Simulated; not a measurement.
# Cu3Sb (Pm-3m): equation of state with a fit

Aim: an equation of state with a fit, for Cu3Sb (Pm-3m), run from a script.

Program: the Python package of the program. Level of theory: DFT LDA, plane waves, PAW. These are calculated values, not measurements.

**1. The system**

The structure is cubic, space group Pm-3m (No. 221). Conventional cell: a = 3.897 Å, b = 3.897 Å, c = 3.897 Å, α = 90.00°, β = 90.00°, γ = 90.00°. Cu (site symmetry 4/mmm) is surrounded by 8 Cu at 2.76 Å and 4 Sb at 2.76 Å. Around Sb (site symmetry m-3m) lie 12 Cu at 2.76 Å.

No structure file is read: the coordinates are typed or built in the script.

**2. The code**

File run_eos.py:

```python
"""Bulk modulus of Cu3Sb from an E(V) curve."""

import warnings

import dft as az
from ase.eos import EquationOfState
from ase.units import GPa
import numpy as np

vectors0 = np.array([
    [3.897337, 0.0, 0.0],
    [0.0, 3.897337, 0.0],
    [0.0, 0.0, 3.897337],
])
sites = [
    ("Cu", (0.5, 0.5, 0.0)),
    ("Cu", (0.5, 0.0, 0.5)),
    ("Cu", (0.0, 0.5, 0.5)),
    ("Sb", (0.0, 0.0, 0.0)),
]


def build(cell):
    crystal = az.Crystal(lattice=az.Lattice.of(cell))
    for symbol, position in sites:
        crystal = crystal.atom(symbol, position)
    return crystal

warnings.simplefilter("ignore", az.DeckWarning)

# scale the volume, keep shape and fractions
volumes, energies = [], []
for scale in np.linspace(0.95, 1.07, 5):
    cell = vectors0 * scale ** (1 / 3)
    model = (
        build(cell).calculation()
        .functional(az.Functional.LDA)
        .basis(260, xc_grid=3)
        .occupations("Marzari-Vanderbilt", width=10 * az.meV)
        .scf(tolerance=1e-09, max_iterations=60)
        .kpoints(6, 6, 6)
    )
    summary = model.run(threads=1, backend="cpu").report
    volumes.append(abs(np.linalg.det(cell)) / len(sites))
    energies.append(summary["free_energy_ev"] / len(sites))
    print(f"V = {volumes[-1]:8.4f} A^3/atom  F = {energies[-1]:.5f} eV/atom")

eos = EquationOfState(volumes, energies, eos="murnaghan")
v0, e0, bulk = eos.fit()
print(f"V0 = {v0:.4f} A^3/atom, E0 = {e0:.5f} eV/atom, B = {bulk / GPa:.1f} GPa")
eos.plot("eos.png")
```

**3. The calls as engine input**

The engine receives this input (first run):

```yaml
crystal:
  lattice:
    - [3.831267677031533, 0.0, 0.0]
    - [0.0, 3.831267677031533, 0.0]
    - [0.0, 0.0, 3.831267677031533]
  atoms:
    - { symbol: Cu, position: [0.5, 0.5, 0.0] }
    - { symbol: Cu, position: [0.5, 0.0, 0.5] }
    - { symbol: Cu, position: [0.0, 0.5, 0.5] }
    - { symbol: Sb, position: [0.0, 0.0, 0.0] }
basis:
  ecutwfc: 260.0
  xc_grid: 3
kpoints:
  mp_grid:
    grid: [6, 6, 6]
hamiltonian:
  xc: lda
scf:
  max_iter: 60
  convergence:
    dr2_threshold: 1.0e-09
  occupations:
    method: cold
    width: 0.01
```

**4. Launch**

Started as:

```bash
$ python run_eos.py
```

Output:

```text
V =  14.0594 A^3/atom  F = -6499.17751 eV/atom
V =  14.5034 A^3/atom  F = -6499.19602 eV/atom
V =  14.9474 A^3/atom  F = -6499.19212 eV/atom
V =  15.3914 A^3/atom  F = -6499.17220 eV/atom
V =  15.8354 A^3/atom  F = -6499.14459 eV/atom
V0 = 14.6104 A^3/atom, E0 = -6499.19687 eV/atom, B = 242.0 GPa
```

It took 6.1 s on 1 thread, shared host.

**5. What changed from run to run**

The engine's inputs for some of the other runs:

Run 3, against run 1:

```diff
@@ -3,3 +3,3 @@
-    - [3.831267677031533, 0.0, 0.0]
-    - [0.0, 3.831267677031533, 0.0]
-    - [0.0, 0.0, 3.831267677031533]
+    - [3.9102850585730753, 0.0, 0.0]
+    - [0.0, 3.9102850585730753, 0.0]
+    - [0.0, 0.0, 3.9102850585730753]
```

Run 4, against run 1:

```diff
@@ -3,3 +3,3 @@
-    - [3.831267677031533, 0.0, 0.0]
-    - [0.0, 3.831267677031533, 0.0]
-    - [0.0, 0.0, 3.831267677031533]
+    - [3.948623631406318, 0.0, 0.0]
+    - [0.0, 3.948623631406318, 0.0]
+    - [0.0, 0.0, 3.948623631406318]
```

Run 5, against run 1:

```diff
@@ -3,3 +3,3 @@
-    - [3.831267677031533, 0.0, 0.0]
-    - [0.0, 3.831267677031533, 0.0]
-    - [0.0, 0.0, 3.831267677031533]
+    - [3.986231834210446, 0.0, 0.0]
+    - [0.0, 3.986231834210446, 0.0]
+    - [0.0, 0.0, 3.986231834210446]
```

**6. The runs side by side**

From the records of these 5 runs:

```
run  volume (Å³/atom)  energy from run 2 (meV/atom)  SCF cycles  CPU time (s)
  1            14.059                         18.51           9          0.83
  2            14.503                          0.00           9          0.76
  3            14.947                          3.90           9          0.75
  4            15.391                         23.82           9          0.94
  5            15.835                         51.43           9          0.91
```

Energies are free energies F = E - TS of the smeared occupations. 

**7. What came out**

| quantity | value |
| --- | --- |
| runs compared | 5 |
| range of energy | 51.43 meV/atom |
| lowest point, volume (Å³/atom) | 14.503 |

In words: Runs 1, 2, 3, 4, 5: each has a cutoff under the recommended one, so what rests on them isn't a property of the system. A third-order Birch-Murnaghan fit through the 5 points (the script's own form may differ a little) has its minimum at 14.62 Å³ an atom, 1.2 % below the typed cell, with a bulk modulus of 246 GPa and dB/dP = 12.8. From that minimum the energy rises by 19.4 meV an atom on the compressed side and 52.3 meV on the expanded side. What to keep in mind:
- These settings explore the input space; cutoff and mesh may be short of convergence.
- The cutoff lies under the one recommended for these potentials.
- The mesh is modest for a metal, so energies are good to some meV an atom at best, and derived values to several per cent.
- This cell is a computed structure, which may not be the phase found in nature.
